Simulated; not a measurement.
# C₃H₉FSn: single points with varied inputs, part 2 of 2

Gaussian basis; the settings change from run to run. Earlier steps stand in the parts before.

### Step 7. LC-wPBE/ANO-RCC-VTZP

This run has charge +1, multiplicity 2, the search for lower states set to off.

in.yaml reads:

```yaml
crystal:
  periodic: [false, false, false]
  atoms:
    - {symbol: C, position_ang: [-1.647861, 1.263236, -0.004220]}
    - {symbol: Sn, position_ang: [0.195070, 0.209029, -0.192655]}
    - {symbol: C, position_ang: [1.300671, 0.024506, 1.620333]}
    - {symbol: C, position_ang: [0.079310, -1.579455, -1.346447]}
    - {symbol: F, position_ang: [1.289811, 1.388074, -1.280733]}
    - {symbol: H, position_ang: [-2.359587, 0.688173, 0.590204]}
    - {symbol: H, position_ang: [-1.472201, 2.222857, 0.482163]}
    - {symbol: H, position_ang: [-2.070926, 1.438451, -0.993485]}
    - {symbol: H, position_ang: [1.431464, 1.008841, 2.070110]}
    - {symbol: H, position_ang: [0.775742, -0.621827, 2.325529]}
    - {symbol: H, position_ang: [2.281049, -0.402620, 1.408830]}
    - {symbol: H, position_ang: [-0.511858, -2.334275, -0.825519]}
    - {symbol: H, position_ang: [1.082883, -1.969471, -1.516913]}
    - {symbol: H, position_ang: [-0.386567, -1.364718, -2.308295]}
basis:
  gaussian: {orbitals: ANO-RCC-VTZP}
total_charge: 1
magnetization: {spin_polarized: true, initial_magnetization: 1}
hamiltonian: {xc: {name: LC-wPBE}}
scf: {lower_state_search: off}
output: {forces: true}
```

On the command line:

```bash
dft run in.yaml --threads 4 --pin off --events-out ev --progress --plain --max-ram 11315MiB
```

The log of the run (excerpt; [...] marks lines left out):

```text
Functional definition: LC-wPBE
  name "LC-wPBE"
  cite "Vydrov & Scuseria, J. Chem. Phys. 125, 234109 (2006) doi:10.1063/1.2409292"
  cite "Heyd & Scuseria, J. Chem. Phys. 120, 7274 (2004) doi:10.1063/1.1668634"
  cite "Ernzerhof & Perdew, J. Chem. Phys. 109, 3313 (1998) doi:10.1063/1.476928"
  cite "Perdew, Burke & Ernzerhof, Phys. Rev. Lett. 77, 3865 (1996) doi:10.1103/PhysRevLett.77.3865"
  parent pbe
[...]
2027 factors; their error is unknown
725 factors; integrals over basis functions are off by at most 1.5e-5 eV
[...]
mean field -174028.36746555 eV, -6395.4245436948 hartree, gradient 2.0e-6 eV, S^2 0.764166; 0 other end points of the search recorded, 0 dependent functions left out
[...]
reference -174028.36746557 eV, -6395.4245436953 hartree; 43, 42 occupied and 271, 272 virtual orbitals, 2027 factors
Total energy: -174028.36746557 eV, -6395.4245436953 hartree
Relativity: scalar
[...]
Atom 6 at    -1.472201     2.222857     0.482163 Å, force     0.846500    -0.138745     0.095192 eV/Å
Atom 7 at    -2.070926     1.438451    -0.993485 Å, force     0.635936    -0.403936    -0.404378 eV/Å
Atom 8 at     1.431464     1.008841     2.070110 Å, force     0.039201    -0.102377    -0.003409 eV/Å
Atom 9 at     0.775742    -0.621827     2.325529 Å, force    -0.066791     0.067104    -0.132482 eV/Å
Atom 10 at     2.281049    -0.402620     1.408830 Å, force    -0.089535     0.018961    -0.501710 eV/Å
Atom 11 at    -0.511858    -2.334275    -0.825519 Å, force    -0.001920     0.165874     0.044597 eV/Å
Atom 12 at     1.082883    -1.969471    -1.516913 Å, force     0.212330     0.419540     0.222639 eV/Å
Atom 13 at    -0.386567    -1.364718    -2.308295 Å, force     0.064231    -0.070814     0.054521 eV/Å
Dipole moment:    -0.942663    -0.282307     0.534452 e Å
Checks for a lower state left out: stability, starts, cluster_reference, orbital_swaps, neighbouring_geometries, increment
```

Run time: 52 s. Hardware: 4 threads of Arm Neoverse V2, shared host; peak memory 2.8 GiB.

Largest force 3.890 eV/Å, ⟨S²⟩ 0.764.

### Step 8. PBE0-DH/ANO-RCC-VTZP

Options: coordinates scaled by 1.05.

in.yaml reads:

```yaml
crystal:
  periodic: [false, false, false]
  atoms:
    - {symbol: C, position_ang: [-1.730254, 1.326398, -0.004431]}
    - {symbol: Sn, position_ang: [0.204823, 0.219481, -0.202288]}
    - {symbol: C, position_ang: [1.365705, 0.025731, 1.701349]}
    - {symbol: C, position_ang: [0.083276, -1.658427, -1.413769]}
    - {symbol: F, position_ang: [1.354302, 1.457477, -1.344770]}
    - {symbol: H, position_ang: [-2.477567, 0.722581, 0.619714]}
    - {symbol: H, position_ang: [-1.545811, 2.334000, 0.506271]}
    - {symbol: H, position_ang: [-2.174472, 1.510373, -1.043159]}
    - {symbol: H, position_ang: [1.503037, 1.059283, 2.173616]}
    - {symbol: H, position_ang: [0.814529, -0.652918, 2.441805]}
    - {symbol: H, position_ang: [2.395101, -0.422751, 1.479272]}
    - {symbol: H, position_ang: [-0.537451, -2.450989, -0.866795]}
    - {symbol: H, position_ang: [1.137027, -2.067944, -1.592759]}
    - {symbol: H, position_ang: [-0.405896, -1.432954, -2.423710]}
basis:
  gaussian: {orbitals: ANO-RCC-VTZP}
hamiltonian: {xc: {name: PBE0-DH}}
```

The command is unchanged.

The log of the run (excerpt; [...] marks lines left out):

```text
Functional definition: PBE0-DH
  name "PBE0-DH"
  cite "Brémond & Adamo, J. Chem. Phys. 135, 024106 (2011) doi:10.1063/1.3604569"
  cite "Perdew, Burke & Ernzerhof, Phys. Rev. Lett. 77, 3865 (1996) doi:10.1103/PhysRevLett.77.3865"
[...]
1951 factors; integrals over basis functions are off by at most 1.0e-3 eV
[...]
mean field -174026.92094111 eV, -6395.3713849020 hartree, gradient 2.6e-6 eV, S^2 0.000000; 0 other end points of the search recorded, 0 dependent functions left out
22 core orbitals not correlated: weight in the atoms' cores, before any rotation towards them, 1.000 or more for the frozen orbitals, at most 0.000 for the correlated occupied ones
reference -174026.92098308 eV, -6395.3713864443 hartree; 21, 21 occupied and 271, 271 virtual orbitals, 1951 factors
second order -43.91472071 eV of doubles, -0.00000000 eV of singles
Total energy: -174032.41032317 eV, -6395.5731159718 hartree
Relativity: scalar
```

Wall time 23 s (4 threads of Arm Neoverse V2, shared host); peak memory 1.6 GiB.

### Step 9. revPBE/def2-SVP

This run has atoms shaken by 0.15 Å, D3(BJ) with three-body dispersion, relativity set to none, the search for lower states set to light.

in.yaml reads:

```yaml
crystal:
  periodic: [false, false, false]
  atoms:
    - {symbol: C, position_ang: [-1.762356, 1.330301, 0.103174]}
    - {symbol: Sn, position_ang: [-0.110051, 0.294000, -0.135481]}
    - {symbol: C, position_ang: [1.290522, -0.171717, 1.556976]}
    - {symbol: C, position_ang: [0.062270, -1.686531, -1.447997]}
    - {symbol: F, position_ang: [1.055895, 1.245441, -1.383943]}
    - {symbol: H, position_ang: [-2.523544, 0.639287, 0.589176]}
    - {symbol: H, position_ang: [-1.369460, 1.925949, 0.289632]}
    - {symbol: H, position_ang: [-2.124494, 1.426890, -1.031504]}
    - {symbol: H, position_ang: [1.631763, 0.903598, 2.277546]}
    - {symbol: H, position_ang: [0.789905, -0.580571, 2.418898]}
    - {symbol: H, position_ang: [2.255970, -0.253125, 1.472610]}
    - {symbol: H, position_ang: [-0.381610, -2.406816, -0.553705]}
    - {symbol: H, position_ang: [0.924562, -2.100549, -1.516144]}
    - {symbol: H, position_ang: [-0.356945, -1.187616, -2.114041]}
basis:
  gaussian: {orbitals: def2-SVP}
hamiltonian: {xc: {name: revPBE}, dispersion: d3bjatm, pseudopotentials: {relativity: none}}
scf: {lower_state_search: light}
output: {forces: true}
```

Same command.

The log of the run (excerpt; [...] marks lines left out):

```text
Functional definition: revPBE
  name "revPBE"
  cite "Zhang & Yang, Phys. Rev. Lett. 80, 890 (1998) doi:10.1103/PhysRevLett.80.890"
  cite "Perdew, Burke & Ernzerhof, Phys. Rev. Lett. 77, 3865 (1996) doi:10.1103/PhysRevLett.77.3865"
[...]
1435 factors; their error is unknown
[...]
mean field -11791.75007089 eV, -433.3388223700 hartree, gradient 4.8e-5 eV, S^2 0.000000; 0 other end points of the search recorded, 0 dependent functions left out
[...]
reference -11791.75012342 eV, -433.3388243003 hartree; 29, 29 occupied and 98, 98 virtual orbitals, 1435 factors
Total energy: -11792.39907191 eV, -433.3626727175 hartree
Atom 0 at    -1.762356     1.330301     0.103174 Å, force   -23.375543   -31.371573   -13.050144 eV/Å
Atom 1 at    -0.110051     0.294000    -0.135481 Å, force     5.507327    -4.955407    -0.532474 eV/Å
[...]
Atom 4 at     1.055895     1.245441    -1.383943 Å, force     0.250160     0.943760    -0.358385 eV/Å
Atom 5 at    -2.523544     0.639287     0.589176 Å, force     0.741782     1.697693     0.282851 eV/Å
Atom 6 at    -1.369460     1.925949     0.289632 Å, force    18.530892    32.448528    11.337557 eV/Å
Atom 7 at    -2.124494     1.426890    -1.031504 Å, force     0.505715     0.071863     2.152856 eV/Å
Atom 8 at     1.631763     0.903598     2.277546 Å, force    -1.528457    -1.568859    -1.855647 eV/Å
Atom 9 at     0.789905    -0.580571     2.418898 Å, force    -0.227576    -1.379279     0.504539 eV/Å
Atom 10 at     2.255970    -0.253125     1.472610 Å, force     6.270653    -2.166442    -1.471422 eV/Å
Atom 11 at    -0.381610    -2.406816    -0.553705 Å, force    -0.337181     1.428174    -2.721249 eV/Å
Atom 12 at     0.924562    -2.100549    -1.516144 Å, force     7.017240    -2.096327    -1.031877 eV/Å
Atom 13 at    -0.356945    -1.187616    -2.114041 Å, force    -4.858565     3.518451    -7.300449 eV/Å
Dipole moment:    -0.633008    -0.051330     0.426468 e Å
```

Wall time 1.1 s (4 threads of Arm Neoverse V2, shared host).

Largest force 41.242 eV/Å, dipole 3.67 D.

### Step 10. The runs in one table

```
               level  charge  multiplicity  geometry  functions  energy (eV)   time
    CCSD(T)/def2-SVP      -1             2   relaxed        127   -11761.146  2 min
       r2SCAN/STO-3G       0             1   relaxed         56  -168225.976  1.7 s
     wB97/def2-TZVPP       0             1   relaxed        300   -11810.324  6.5 s
    SVWN5/def2-TZVPD       1             2    shaken        288   -11741.896   11 s
    B3LYP/def2-mTZVP       0             1    shaken        139   -11808.951  1.4 s
LC-wPBE/ANO-RCC-VTZP       1             2   relaxed        314  -174028.367   52 s
PBE0-DH/ANO-RCC-VTZP       0             1    scaled        314  -174032.410   23 s
     revPBE/def2-SVP       0             1    shaken        127   -11792.399  1.1 s
```

### Step 11. Summary of results

What follows sums up all 2 parts.

```
                                         quantity                    value
                                             runs                        8
                                         quickest   revPBE/def2-SVP, 1.1 s
                                          slowest  CCSD(T)/def2-SVP, 2 min
spread of total energies, same state and geometry              156415.7 eV
```

What this shows: Run time spans a factor of 106, from revPBE/def2-SVP to CCSD(T)/def2-SVP. The jobs differ in tasks and options as well as level. Total energies at one charge and spin differ by 156416 eV between levels, so only differences within one level mean anything. At the PBE0-D4/def2-TZVP geometry and in the same state, the sound runs without point charges leave forces up to 1.24 eV/Å (r2SCAN/STO-3G), against 41.2 eV/Å where the atoms were moved.
